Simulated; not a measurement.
**C2H6F3HfN: one molecule under many settings**

How do the results and run time of C2H6F3HfN respond when the settings are drawn wide?

The runs use an electronic-structure code, Gaussian basis; the settings change from run to run.

**1. The geometry**

The geometry comes from an earlier relaxation with PBE0-D4 in a triple-zeta def2 set; it is a stationary point, not always the lowest conformer. Hf takes a core potential in def2 sets; no spin-orbit term is included.

SMILES `C[N](C)[Hf]([F])([F])[F]`, 13 atoms, charge 0, spin multiplicity 1.

Atoms are counted from 1 here; the program's logs count them from 0.

Bond lengths: C1–N2 1.446 Å, C1–H8 1.094 Å, C1–H9 1.098 Å, C1–H10 1.098 Å, N2–C3 1.446 Å, N2–Hf4 2.009 Å, C3–H11 1.098 Å, C3–H12 1.098 Å, C3–H13 1.094 Å, Hf4–F5 1.912 Å, Hf4–F6 1.912 Å, Hf4–F7 1.916 Å. Angles: N2–C1–H8 111.1°, N2–C1–H9 111.2°, N2–C1–H10 111.5°, H8–C1–H9 107.3°, H8–C1–H10 107.7°, H9–C1–H10 107.8°, C1–N2–C3 113.0°, C1–N2–Hf4 123.3°, C3–N2–Hf4 123.6°, N2–C3–H11 111.2°, N2–C3–H12 111.5°, N2–C3–H13 111.1°, H11–C3–H12 107.8°, H11–C3–H13 107.3°, H12–C3–H13 107.7°, N2–Hf4–F5 107.5°, N2–Hf4–F6 107.5°, N2–Hf4–F7 108.6° and more.

**2. B2GP-PLYP/def2-SVPD**

Set apart from the defaults: atoms shaken by 0.08 Å, a point charge of -1.00 e beside it.

File in.yaml:

```yaml
crystal:
  periodic: [false, false, false]
  atoms:
    - {symbol: C, position_ang: [-0.518166, -0.356773, 1.473487]}
    - {symbol: N, position_ang: [0.023832, -0.074531, 0.098430]}
    - {symbol: C, position_ang: [1.138767, -0.989170, -0.150014]}
    - {symbol: Hf, position_ang: [-0.698715, 1.304822, -1.347613]}
    - {symbol: F, position_ang: [0.736705, 1.735122, -2.394314]}
    - {symbol: F, position_ang: [-1.284706, 2.659987, -0.136787]}
    - {symbol: F, position_ang: [-2.130431, 0.385245, -2.230735]}
    - {symbol: H, position_ang: [-1.286631, 0.367160, 1.733828]}
    - {symbol: H, position_ang: [0.275904, -0.216592, 2.213960]}
    - {symbol: H, position_ang: [-0.938033, -1.245458, 1.546037]}
    - {symbol: H, position_ang: [1.957736, -0.811564, 0.621106]}
    - {symbol: H, position_ang: [0.838975, -1.980517, -0.085435]}
    - {symbol: H, position_ang: [1.680094, -0.896542, -1.177353]}
basis:
  gaussian: {orbitals: def2-SVPD, point_charges: [{charge: -1.00, position_ang: [5.503, -0.476, -0.080]}]}
hamiltonian: {xc: {name: B2GP-PLYP}}
output: {forces: true}
```

Command:

```console
$ dft run in.yaml --threads 2 --pin off --events-out ev --progress --plain --max-ram 22528MiB --backend cpu
```

Log, shortened:

```text
Functional definition: B2GP-PLYP
  name "B2GP-PLYP"
  cite "Karton, Tarnopolsky, Lamère, Schatz & Martin, J. Phys. Chem. A 112, 12868 (2008) doi:10.1021/jp801805p"
  cite "Becke, Phys. Rev. A 38, 3098 (1988) doi:10.1103/PhysRevA.38.3098"
  cite "Lee, Yang & Parr, Phys. Rev. B 37, 785 (1988) doi:10.1103/PhysRevB.37.785"
[...]
2056 factors; integrals over basis functions are off by at most 9.4e-4 eV
[...]
mean field -13086.73116764 eV, -480.9284999059 hartree, gradient 8.5e-6 eV, S^2 0.000000; 0 other end points of the search recorded, 0 dependent functions left out
6 core orbitals not correlated: weight in the atoms' cores, before any rotation towards them, 1.000 or more for the frozen orbitals, at most 0.000 for the correlated occupied ones
reference -13086.73132246 eV, -480.9285055954 hartree; 26, 26 occupied and 180, 180 virtual orbitals, 2056 factors
second order -41.79359019 eV of doubles, -0.00000000 eV of singles
[...]
Total energy: -13101.77701493 eV, -481.4814245953 hartree
Atom 0 at    -0.518166    -0.356773     1.473487 Å, force     2.241870     5.512357    -1.562946 eV/Å
Atom 1 at     0.023832    -0.074531     0.098430 Å, force    -0.851175     0.520516    -0.486222 eV/Å
Atom 2 at     1.138767    -0.989170    -0.150014 Å, force     2.642613     2.492418    -0.811126 eV/Å
Atom 3 at    -0.698715     1.304822    -1.347613 Å, force    -0.508091    -2.939164     4.404650 eV/Å
Atom 4 at     0.736705     1.735122    -2.394314 Å, force     2.445803     0.890740    -2.191612 eV/Å
Atom 5 at    -1.284706     2.659987    -0.136787 Å, force    -0.528793     0.853816     0.197576 eV/Å
Atom 6 at    -2.130431     0.385245    -2.230735 Å, force    -0.813885    -0.157992    -0.721209 eV/Å
Atom 7 at    -1.286631     0.367160     1.733828 Å, force    -0.266745     0.390386    -0.069402 eV/Å
Atom 8 at     0.275904    -0.216592     2.213960 Å, force     0.215776    -0.229966     0.054557 eV/Å
Atom 9 at    -0.938033    -1.245458     1.546037 Å, force    -1.892299    -4.964532     0.235799 eV/Å
Atom 10 at     1.957736    -0.811564     0.621106 Å, force    -0.696340    -0.236908    -0.854862 eV/Å
Atom 11 at     0.838975    -1.980517    -0.085435 Å, force    -0.809387    -2.392359     0.238847 eV/Å
Atom 12 at     1.680094    -0.896542    -1.177353 Å, force    -1.081050     0.285697     1.555301 eV/Å
Dipole moment:     0.475268    -0.223588     0.112784 e Å
```

Run time: 31 s. Hardware: 2 threads of AMD EPYC 7R13, shared host; peak memory 0.91 GiB.

Largest force 6.153 eV/Å, dipole 2.58 D.

**3. r2SCANh/def2-mTZVP**

This run has multiplicity 3, restricted open-shell orbitals, finite nuclei, D3(BJ) with three-body dispersion.

File in.yaml:

```yaml
crystal:
  periodic: [false, false, false]
  atoms:
    - {symbol: C, position_ang: [-0.469241, -0.286564, 1.437750]}
    - {symbol: N, position_ang: [0.081062, -0.085661, 0.115618]}
    - {symbol: C, position_ang: [1.167126, -0.991088, -0.187220]}
    - {symbol: Hf, position_ang: [-0.652166, 1.249131, -1.194567]}
    - {symbol: F, position_ang: [0.769831, 1.738214, -2.375215]}
    - {symbol: F, position_ang: [-1.391460, 2.697141, -0.188366]}
    - {symbol: F, position_ang: [-2.049243, 0.411575, -2.204224]}
    - {symbol: H, position_ang: [-1.276853, 0.423267, 1.640417]}
    - {symbol: H, position_ang: [0.295123, -0.142007, 2.212990]}
    - {symbol: H, position_ang: [-0.877397, -1.299436, 1.554037]}
    - {symbol: H, position_ang: [1.993901, -0.873171, 0.526006]}
    - {symbol: H, position_ang: [0.839650, -2.038689, -0.150308]}
    - {symbol: H, position_ang: [1.569677, -0.802712, -1.186918]}
basis:
  gaussian: {orbitals: def2-mTZVP, nuclear_model: gaussian}
magnetization: {spin_polarized: false, initial_magnetization: 2}
hamiltonian: {xc: {name: r2SCANh}, dispersion: d3bjatm}
```

The command is unchanged.

Log, shortened:

```text
Functional definition: r2SCANh
  name "r2SCANh"
  cite "Bursch, Neugebauer, Ehlert & Grimme, J. Chem. Phys. 156, 134105 (2022) doi:10.1063/5.0086040"
  cite "Furness, Kaplan, Ning, Perdew & Sun, J. Phys. Chem. Lett. 11, 8208 (2020) doi:10.1021/acs.jpclett.0c02405"
  cite "Furness, Kaplan, Ning, Perdew & Sun, J. Phys. Chem. Lett. 11, 9248 (2020) doi:10.1021/acs.jpclett.0c03077"
  parent r2scan
[...]
1527 factors; their error is unknown
[...]
mean field -13120.16380265 eV, -482.1571265808 hartree, gradient 3.0e-6 eV, S^2 2.000000; 8 other end points of the search recorded, 0 dependent functions left out
reference -13120.16381944 eV, -482.1571271981 hartree; 33, 31 occupied and 135, 137 virtual orbitals, 1527 factors
Total energy: -13120.24657402 eV, -482.1601683727 hartree
```

Run time: 51 s. Hardware: 2 threads of AMD EPYC 7R13, shared host; peak memory 0.87 GiB.

**4. PBE-QIDH/def2-SVPD**

Set apart from the defaults: multiplicity 3.

in.yaml: that of step 3 with these lines changed.

```diff
@@ -17,4 +17,4 @@
 basis:
-  gaussian: {orbitals: def2-mTZVP, nuclear_model: gaussian}
-magnetization: {spin_polarized: false, initial_magnetization: 2}
-hamiltonian: {xc: {name: r2SCANh}, dispersion: d3bjatm}
+  gaussian: {orbitals: def2-SVPD}
+magnetization: {spin_polarized: true, initial_magnetization: 2}
+hamiltonian: {xc: {name: PBE-QIDH}}
```

Same command.

Log, shortened:

```text
Functional definition: PBE-QIDH
  name "PBE-QIDH"
  cite "Brémond, Sancho-García, Pérez-Jiménez & Adamo, J. Chem. Phys. 141, 031101 (2014) doi:10.1063/1.4890314"
  cite "Perdew, Burke & Ernzerhof, Phys. Rev. Lett. 77, 3865 (1996) doi:10.1103/PhysRevLett.77.3865"
[...]
2057 factors; integrals over basis functions are off by at most 9.4e-4 eV
[...]
mean field -13081.16202623 eV, -480.7238377339 hartree, gradient 2.3e-6 eV, S^2 2.008949; 6 other end points of the search recorded, 0 dependent functions left out
6 core orbitals not correlated: weight in the atoms' cores, before any rotation towards them, 1.000 or more for the frozen orbitals, at most 0.000 for the correlated occupied ones
reference -13081.16204614 eV, -480.7238384656 hartree; 27, 25 occupied and 179, 181 virtual orbitals, 2057 factors
second order -39.46317481 eV of doubles, -0.00000000 eV of singles
Total energy: -13094.31643774 eV, -481.2072534406 hartree
```

It took 44 s on 2 threads of AMD EPYC 7R13, shared host; peak memory 1 GiB.

⟨S²⟩ 2.009.

**5. B3LYP/ANO-RCC-VTZP**

Set apart from the defaults: charge +1, multiplicity 2.

in.yaml: that of step 4 with these lines changed.

```diff
@@ -17,4 +17,6 @@
 basis:
-  gaussian: {orbitals: def2-SVPD}
-magnetization: {spin_polarized: true, initial_magnetization: 2}
-hamiltonian: {xc: {name: PBE-QIDH}}
+  gaussian: {orbitals: ANO-RCC-VTZP}
+total_charge: 1
+magnetization: {spin_polarized: true, initial_magnetization: 1}
+hamiltonian: {xc: {name: B3LYP}}
+output: {forces: true}
```

Command:

```console
$ dft run in.yaml --threads 2 --pin off --events-out ev --progress --plain --max-ram 22528MiB --backend cuda --devices 0, --max-vram 18GiB
```

Log, shortened:

```text
Functional definition: B3LYP
  name "B3LYP"
  cite "Stephens, Devlin, Chabalowski & Frisch, J. Phys. Chem. 98, 11623 (1994) doi:10.1021/j100096a001"
  cite "Becke, Phys. Rev. A 38, 3098 (1988) doi:10.1103/PhysRevA.38.3098"
  cite "Lee, Yang & Parr, Phys. Rev. B 37, 785 (1988) doi:10.1103/PhysRevB.37.785"
  cite "Vosko, Wilk & Nusair, Can. J. Phys. 58, 1200 (1980) doi:10.1139/p80-159"
[...]
2858 factors; their error is unknown
[...]
mean field -422186.69144254 eV, -15515.0747420956 hartree, gradient 2.3e-5 eV, S^2 0.754482; 0 other end points of the search recorded, 0 dependent functions left out
[...]
reference -422186.69182099 eV, -15515.0747560035 hartree; 62, 61 occupied and 306, 307 virtual orbitals, 2858 factors
Total energy: -422186.69182099 eV, -15515.0747560035 hartree
Relativity: scalar
[...]
Atom 3 at    -0.652166     1.249131    -1.194567 Å, force    -2.089794     3.236808    -3.475238 eV/Å
Atom 4 at     0.769831     1.738214    -2.375215 Å, force    -0.733482    -0.338000     0.852874 eV/Å
Atom 5 at    -1.391460     2.697141    -0.188366 Å, force     0.573497    -0.918498    -0.466131 eV/Å
Atom 6 at    -2.049243     0.411575    -2.204224 Å, force     1.020026     0.372337     0.839005 eV/Å
Atom 7 at    -1.276853     0.423267     1.640417 Å, force     0.099705    -0.072161    -0.065112 eV/Å
Atom 8 at     0.295123    -0.142007     2.212990 Å, force     0.105776    -0.127881    -0.166597 eV/Å
Atom 9 at    -0.877397    -1.299436     1.554037 Å, force     0.208058    -0.043410    -0.132105 eV/Å
Atom 10 at     1.993901    -0.873171     0.526006 Å, force    -0.194501     0.001483     0.132392 eV/Å
Atom 11 at     0.839650    -2.038689    -0.150308 Å, force    -0.121283     0.098785     0.195313 eV/Å
Atom 12 at     1.569677    -0.802712    -1.186918 Å, force    -0.079950     0.005509     0.113094 eV/Å
Dipole moment:     0.749038    -1.314739     1.316525 e Å
```

It took 20 s on 1 × H100 (card shared with other runs) with 2 threads of AMD EPYC 7R13, shared host; peak host memory 1.8 GiB.

Largest force 5.189 eV/Å, ⟨S²⟩ 0.754.

**6. revPBE0/ANO-RCC-VTZP**

Set apart from the defaults: charge +1, multiplicity 2, atoms shaken by 0.08 Å, relativity set to none.

File in.yaml:

```yaml
crystal:
  periodic: [false, false, false]
  atoms:
    - {symbol: C, position_ang: [-0.424026, -0.342024, 1.374816]}
    - {symbol: N, position_ang: [-0.001932, -0.078091, 0.048195]}
    - {symbol: C, position_ang: [1.134780, -0.926095, -0.355313]}
    - {symbol: Hf, position_ang: [-0.558882, 1.243306, -1.269696]}
    - {symbol: F, position_ang: [0.656684, 1.653362, -2.399759]}
    - {symbol: F, position_ang: [-1.464335, 2.682931, -0.160351]}
    - {symbol: F, position_ang: [-2.046706, 0.571037, -2.247093]}
    - {symbol: H, position_ang: [-1.126849, 0.219690, 1.558980]}
    - {symbol: H, position_ang: [0.357395, -0.183217, 2.272178]}
    - {symbol: H, position_ang: [-0.734125, -1.307455, 1.612976]}
    - {symbol: H, position_ang: [2.007174, -0.891140, 0.582673]}
    - {symbol: H, position_ang: [0.936567, -2.046331, -0.252071]}
    - {symbol: H, position_ang: [1.472266, -0.823094, -1.201039]}
basis:
  gaussian: {orbitals: ANO-RCC-VTZP}
total_charge: 1
magnetization: {spin_polarized: true, initial_magnetization: 1}
hamiltonian: {xc: {name: revPBE0}, pseudopotentials: {relativity: none}}
output: {forces: true}
```

Launched as before.

Log, shortened:

```text
Functional definition: revPBE0
  name "revPBE0"
  cite "Zhang & Yang, Phys. Rev. Lett. 80, 890 (1998) doi:10.1103/PhysRevLett.80.890"
  cite "Adamo & Barone, J. Chem. Phys. 110, 6158 (1999) doi:10.1063/1.478522"
  cite "Perdew, Burke & Ernzerhof, Phys. Rev. Lett. 77, 3865 (1996) doi:10.1103/PhysRevLett.77.3865"
[...]
2917 factors; their error is unknown
[...]
a density is far from that of the atoms, so the factors are made again for it
2727 factors; integrals over basis functions are off by at most 7.7e-4 eV
mean field -359604.23426059 eV, -13215.2118605719 hartree, gradient 1.7e-5 eV, S^2 0.764356; 0 other end points of the search recorded, 0 dependent functions left out
[...]
reference -359604.23434319 eV, -13215.2118636077 hartree; 62, 61 occupied and 306, 307 virtual orbitals, 2727 factors
WARN: the results are in doubt because the basis set is contracted for relativity, which is off
[...]
Atom 3 at    -0.558882     1.243306    -1.269696 Å, force    20.470613   -23.280973    14.148410 eV/Å
Atom 4 at     0.656684     1.653362    -2.399759 Å, force   -18.744589    -7.405336    15.008362 eV/Å
Atom 5 at    -1.464335     2.682931    -0.160351 Å, force     2.229664    -9.285219    -5.183087 eV/Å
Atom 6 at    -2.046706     0.571037    -2.247093 Å, force    16.520029     4.927296    11.989413 eV/Å
Atom 7 at    -1.126849     0.219690     1.558980 Å, force    -4.864345     6.811049    -6.076224 eV/Å
Atom 8 at     0.357395    -0.183217     2.272178 Å, force    -1.216239     0.285787    -2.319496 eV/Å
Atom 9 at    -0.734125    -1.307455     1.612976 Å, force    -0.453161    -1.596498    -0.606219 eV/Å
Atom 10 at     2.007174    -0.891140     0.582673 Å, force    -2.314304     0.343411    -3.153997 eV/Å
Atom 11 at     0.936567    -2.046331    -0.252071 Å, force    -0.171470     1.669578    -0.317915 eV/Å
Atom 12 at     1.472266    -0.823094    -1.201039 Å, force    -5.310371     6.254469    -7.057889 eV/Å
Dipole moment:     0.763574    -0.914160     0.612182 e Å
In doubt: the basis set is contracted for relativity, which is off
```

Wall time 46 s (1 × H100 (card shared with other runs) with 2 threads of AMD EPYC 7R13, shared host); peak host memory 1.8 GiB.

Largest force 34.077 eV/Å, ⟨S²⟩ 0.764. The log holds a warning on this run.

[end of part 1 of 2]
